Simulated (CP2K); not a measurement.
# C5H10Br2 (2,3-dibromo-2-methylbutane): a chain of runs

Wanted: a geometry optimisation (MNDOD), then a geometry optimisation of C5H10Br2 (2,3-dibromo-2-methylbutane). 

Program for the calculation: CP2K 2026.2.

3 further runs of the same task are left out: 2 that didn't finish, 1 set aside as unsound or not needed.

**What was measured.**

From CRC Handbook of Chemistry and Physics, for the gas at 298.15 K: heat of formation -32.9 kcal/mol.

The runs below are set against these values where they give the same quantity.

## (1) The system as given

C5H10Br2 has 17 atoms, charge 0, and is taken as a singlet. As SMILES, `CC(Br)C(C)(C)Br`. The shape is that of a GFN2-xTB optimisation. This is one conformer, not always the lowest. The run starts from this shape.

Bond lengths: C1–C2 1.517 Å, C2–Br3 1.984 Å, C2–C4 1.527 Å, C4–C5 1.520 Å, C4–C6 1.518 Å, C4–Br7 2.013 Å, C1–H8 1.088 Å, C1–H9 1.088 Å, C1–H10 1.089 Å, C2–H11 1.093 Å, C5–H12 1.089 Å, C5–H13 1.089 Å, C5–H14 1.088 Å, C6–H15 1.088 Å, C6–H16 1.088 Å, C6–H17 1.090 Å. Some angles: C1–C2–Br3 107.7°, C1–C2–C4 116.0°, Br3–C2–C4 109.1°, C2–C4–C5 112.1°, C2–C4–C6 113.9°, C2–C4–Br7 105.1°, C5–C4–C6 111.5°, C5–C4–Br7 106.0°, C6–C4–Br7 107.6°, C1–C2–H11 110.2°.

## (2) A structure relaxation at MNDOD (run 1)

The input, molecule.xyz:

```xyz
17

C     -1.712770    -0.251130     1.140480
C     -0.201380    -0.260630     1.007920
Br     0.500160     1.313130     1.992250
C      0.345170    -0.241640    -0.417600
C      1.864990    -0.267600    -0.448750
C     -0.208470     0.881850    -1.274400
Br    -0.256910    -1.981430    -1.232690
H     -1.990370    -0.325440     2.190070
H     -2.138360     0.667470     0.742080
H     -2.144390    -1.100030     0.612990
H      0.218120    -1.118930     1.539890
H      2.264580     0.680320    -0.091910
H      2.256060    -1.067900     0.178470
H      2.219690    -0.424850    -1.465380
H      0.236530     0.847590    -2.266910
H     -1.288000     0.806750    -1.384670
H      0.035330     1.842470    -0.821840
```

The input, run.inp:

```
&GLOBAL
 PROJECT_NAME run
 RUN_TYPE GEO_OPT
 PRINT_LEVEL LOW
&END GLOBAL

# ionic moves
&MOTION
 &GEO_OPT
  OPTIMIZER BFGS
  MAX_ITER 100
  MAX_FORCE 4.5E-04
  RMS_FORCE 3.0E-04
 &END GEO_OPT
 &PRINT
  &TRAJECTORY
   &EACH
    GEO_OPT 1
   &END EACH
  &END TRAJECTORY
  &FORCES ON
   &EACH
    GEO_OPT 1
   &END EACH
  &END FORCES
  &RESTART OFF
  &END RESTART
  &RESTART_HISTORY OFF
  &END RESTART_HISTORY
 &END PRINT
&END MOTION

&FORCE_EVAL
 METHOD QS
 &DFT
  &QS
   METHOD MNDOD
   EPS_DEFAULT 1.0E-10
   &SE
    &COULOMB
     CUTOFF [angstrom] 50
     RC_RANGE [angstrom] 0
    &END COULOMB
    &EXCHANGE
     CUTOFF [angstrom] 50
     RC_RANGE [angstrom] 0
    &END EXCHANGE
   &END SE
  &END QS
  &POISSON
   PERIODIC NONE
   POISSON_SOLVER ANALYTIC
  &END POISSON
  &SCF
   SCF_GUESS ATOMIC
   EPS_SCF 1.0E-07
   MAX_SCF 150
   ADDED_MOS 4
   &DIAGONALIZATION
    ALGORITHM STANDARD
   &END DIAGONALIZATION
   &MIXING
    METHOD DIRECT_P_MIXING
    ALPHA 0.4
   &END MIXING
  &END SCF
  &PRINT
   &MOMENTS
    PERIODIC F
    REFERENCE COM
    MAX_MOMENT 1
   &END MOMENTS
   &MULLIKEN OFF
   &END MULLIKEN
   &HIRSHFELD OFF
   &END HIRSHFELD
  &END PRINT
 &END DFT
 # structure
 &SUBSYS
  &CELL
   ABC 16.4 15.8 16.5
   PERIODIC NONE
  &END CELL
  &TOPOLOGY
   COORD_FILE_NAME molecule.xyz
   COORD_FILE_FORMAT XYZ
   &CENTER_COORDINATES
   &END CENTER_COORDINATES
  &END TOPOLOGY
 &END SUBSYS
&END FORCE_EVAL
```

Run with:

```console
$ OMP_NUM_THREADS=1 cp2k.psmp run.inp > run.out
```

What it wrote:

```text
CP2K| version string:                                       CP2K version 2026.2
[...]
 GLOBAL| Method name                                                        CP2K
[...]
 GLOBAL| Run type                                                        GEO_OPT
[...]
                             - Atoms:                                         17
[...]
                             - Spherical basis functions:                     48
[...]
 Number of electrons:                                                         44
[...]
     1 P_Mix/Diag. 0.40E+00    0.0     0.84313013       -36.3042802000 -3.63E+01
[...]
  *** SCF run converged in    18 steps ***
[...]
 ENERGY| Total FORCE_EVAL ( QS ) energy [hartree]            -47.005467344000152
[...]
 OPT| Step number                                                              0
[...]
 OPT| Total energy [hartree]                                      -47.0054673440
[...]
 OPT| Step number                                                             10
[...]
 OPT| Total energy [hartree]                                      -47.0162738512
[...]
 OPT| Step number                                                             11
[...]
 OPT| Total energy [hartree]                                      -47.0162760144
[...]
 ***                    GEOMETRY OPTIMIZATION COMPLETED                      ***
[...]
     9 DIIS/Diag.  0.40E-07    0.0     0.00000009       -47.0162760144  8.53E-14
  *** SCF run converged in     9 steps ***
  Core-core repulsion energy [eV]:                           4339.35841318435178
  Core Hamiltonian energy [eV]:                             -1982.93008615029453
  Two-electron integral energy [eV]:                        -7271.61252233524010
  Electronic energy [eV]:                                   -5618.73634731791481
  Total energy [eV]:                                        -1279.37793413356280
  Atomic reference energy [eV]:                              1278.81233632339604
  Heat of formation [kcal/mol]:                               -13.04299638836285
[...]
 SE_DIPOLE| Moment [Debye]          0.14267083      -0.36105234       0.29669820
 SE_DIPOLE| Derivative [a.u.]       0.00000000       0.00000000       0.00000000
 ENERGY| Total FORCE_EVAL ( QS ) energy [hartree]            -47.016276014397192
[...]
```

Run time: 1.4 s. Hardware: 1 thread of Intel Xeon 6975P-C (Granite Rapids), shared host; peak memory 0.19 GiB.

Step by step:

```csv
step,energy from the first frame kept (eV),largest force (eV/Å)
1,0.0000,0.4011
2,-0.0362,0.2349
3,-0.0502,0.3092
4,-0.0569,0.1060
5,-0.0606,0.0825
6,-0.0617,0.0635
7,-0.0625,0.0386
8,-0.0632,0.0333
9,-0.0637,0.0385
10,-0.0639,0.0193
11,-0.0640,0.0129
12,-0.0640,0.0129
```

After the run. Bond lengths: C1–C2 1.540 Å, C2–Br3 1.947 Å, C2–C4 1.565 Å, C4–C5 1.554 Å, C4–C6 1.549 Å, C4–Br7 1.964 Å, C1–H8 1.111 Å, C1–H9 1.109 Å, C1–H10 1.109 Å, C2–H11 1.118 Å, C5–H12 1.109 Å, C5–H13 1.109 Å, C5–H14 1.110 Å, C6–H15 1.110 Å, C6–H16 1.109 Å, C6–H17 1.109 Å. Some angles: C1–C2–Br3 107.3°, C1–C2–C4 118.1°, Br3–C2–C4 110.8°, C2–C4–C5 112.4°, C2–C4–C6 114.9°, C2–C4–Br7 106.3°, C5–C4–C6 110.8°, C5–C4–Br7 105.2°, C6–C4–Br7 106.5°, C1–C2–H11 107.7°.

## (3) A geometry optimisation at MNDOD (run 2)

molecule.xyz, as its differences from that of step 2:

```diff
@@ -9,5 +9,5 @@
 Br    -0.256910    -1.981430    -1.232690
-H     -1.990370    -0.325440     2.190070
-H     -2.138360     0.667470     0.742080
-H     -2.144390    -1.100030     0.612990
+H     -2.112191     0.673952     0.729496
+H     -2.161711    -1.082622     0.601268
+H     -2.001244    -0.310847     2.188521
 H      0.218120    -1.118930     1.539890
```

The input, job.inp:

```
&GLOBAL
  PROJECT_NAME job
  RUN_TYPE GEO_OPT
  PRINT_LEVEL LOW
&END GLOBAL

&FORCE_EVAL
  METHOD QS
  &DFT
    CHARGE 0
    MULTIPLICITY 1
    # Quickstep
    &QS
      METHOD MNDOD
      EPS_DEFAULT 1.0E-10
      &SE
        &COULOMB
          CUTOFF [angstrom] 50
          RC_RANGE [angstrom] 0
        &END COULOMB
        &EXCHANGE
          CUTOFF [angstrom] 50
          RC_RANGE [angstrom] 0
        &END EXCHANGE
      &END SE
    &END QS
    &POISSON
      PERIODIC NONE
      POISSON_SOLVER ANALYTIC
    &END POISSON
    # self-consistent field
    &SCF
      SCF_GUESS ATOMIC
      EPS_SCF 1.0E-07
      MAX_SCF 150
      ADDED_MOS 4
      &DIAGONALIZATION
        ALGORITHM STANDARD
      &END DIAGONALIZATION
      &MIXING
        METHOD DIRECT_P_MIXING
        ALPHA 0.4
      &END MIXING
    &END SCF
    # extra output
    &PRINT
      &MOMENTS
        PERIODIC F
        REFERENCE COM
        MAX_MOMENT 1
      &END MOMENTS
      &MULLIKEN OFF
      &END MULLIKEN
      &HIRSHFELD OFF
      &END HIRSHFELD
    &END PRINT
  &END DFT
  # atoms, cell and kinds
  &SUBSYS
    &CELL
      ABC [angstrom] 16.4 15.8 16.5
      PERIODIC NONE
    &END CELL
    &TOPOLOGY
      COORD_FILE_NAME molecule.xyz
      COORD_FILE_FORMAT XYZ
      &CENTER_COORDINATES
      &END CENTER_COORDINATES
    &END TOPOLOGY
  &END SUBSYS
&END FORCE_EVAL

# ionic moves
&MOTION
  &GEO_OPT
    OPTIMIZER BFGS
    MAX_ITER 100
    MAX_FORCE 4.5E-04
    RMS_FORCE 3.0E-04
  &END GEO_OPT
  &PRINT
    &TRAJECTORY
      &EACH
        GEO_OPT 1
      &END EACH
    &END TRAJECTORY
    &FORCES ON
      &EACH
        GEO_OPT 1
      &END EACH
    &END FORCES
    &RESTART OFF
    &END RESTART
    &RESTART_HISTORY OFF
    &END RESTART_HISTORY
  &END PRINT
&END MOTION
```

Run with:

```console
$ OMP_NUM_THREADS=1 cp2k.psmp -i job.inp > job.out 2>&1
```

What it wrote:

```text
CP2K| version string:                                       CP2K version 2026.2
[...]
 GLOBAL| Method name                                                        CP2K
[...]
 GLOBAL| Run type                                                        GEO_OPT
[...]
                             - Atoms:                                         17
[...]
                             - Spherical basis functions:                     48
[...]
 Number of electrons:                                                         44
[...]
     1 P_Mix/Diag. 0.40E+00    0.0     0.84309827       -36.3040683147 -3.63E+01
[...]
  *** SCF run converged in    18 steps ***
[...]
 ENERGY| Total FORCE_EVAL ( QS ) energy [hartree]            -47.005196005273163
[...]
 OPT| Step number                                                              0
[...]
 OPT| Total energy [hartree]                                      -47.0051960053
[...]
 OPT| Step number                                                             10
[...]
 OPT| Total energy [hartree]                                      -47.0162686103
[...]
 OPT| Step number                                                             11
[...]
 OPT| Total energy [hartree]                                      -47.0162708188
[...]
 ***                    GEOMETRY OPTIMIZATION COMPLETED                      ***
[...]
    10 DIIS/Diag.  0.37E-07    0.0     0.00000005       -47.0162708188 -1.99E-13
  *** SCF run converged in    10 steps ***
  Core-core repulsion energy [eV]:                           4339.28024626832939
  Core Hamiltonian energy [eV]:                             -1982.92440666204220
  Two-electron integral energy [eV]:                        -7271.46726472034516
  Electronic energy [eV]:                                   -5618.65803902221433
  Total energy [eV]:                                        -1279.37779275388584
  Atomic reference energy [eV]:                              1278.81233632339604
  Heat of formation [kcal/mol]:                               -13.03973609530050
[...]
 SE_DIPOLE| Moment [Debye]          0.14594352      -0.36525159       0.29970184
 SE_DIPOLE| Derivative [a.u.]       0.00000000       0.00000000       0.00000000
 ENERGY| Total FORCE_EVAL ( QS ) energy [hartree]            -47.016270818789437
[...]
```

Wall time 1.4 s (1 thread of Intel Xeon 6975P-C (Granite Rapids), shared host); peak memory 0.19 GiB.

Step by step:

```csv
step,energy from the first frame kept (eV),largest force (eV/Å)
1,0.0000,0.3903
2,-0.0382,0.2686
3,-0.0531,0.2928
4,-0.0608,0.1143
5,-0.0647,0.0668
6,-0.0660,0.0459
7,-0.0669,0.0516
8,-0.0677,0.0508
9,-0.0683,0.0442
10,-0.0685,0.0181
11,-0.0685,0.0140
12,-0.0685,0.0140
```

After the run. Bond lengths: C1–C2 1.540 Å, C2–Br3 1.947 Å, C2–C4 1.565 Å, C4–C5 1.554 Å, C4–C6 1.549 Å, C4–Br7 1.964 Å, C1–H8 1.109 Å, C1–H9 1.109 Å, C1–H10 1.111 Å, C2–H11 1.118 Å, C5–H12 1.109 Å, C5–H13 1.109 Å, C5–H14 1.110 Å, C6–H15 1.110 Å, C6–H16 1.109 Å, C6–H17 1.109 Å. Some angles: C1–C2–Br3 107.3°, C1–C2–C4 118.0°, Br3–C2–C4 110.8°, C2–C4–C5 112.4°, C2–C4–C6 114.9°, C2–C4–Br7 106.3°, C5–C4–C6 110.8°, C5–C4–Br7 105.3°, C6–C4–Br7 106.5°, C1–C2–H11 107.7°.

## (4) Outcome

| quantity | value |
| --- | --- |
| run 1, MNDOD: total energy at the end | -47.01628 Eh |
| run 1, MNDOD: dipole moment | 0.49 D |
| run 1, MNDOD: heat of formation | -13.0 kcal/mol |
| run 2, MNDOD: total energy at the end | -47.01627 Eh |

The optimisation (run 1, MNDOD) took 11 steps. The optimisation (run 2, MNDOD) took 11 steps. The measured heat of formation at 298 K is -32.9 kcal/mol (CRC Handbook of Chemistry and Physics); the method is off by +19.8 kcal/mol.
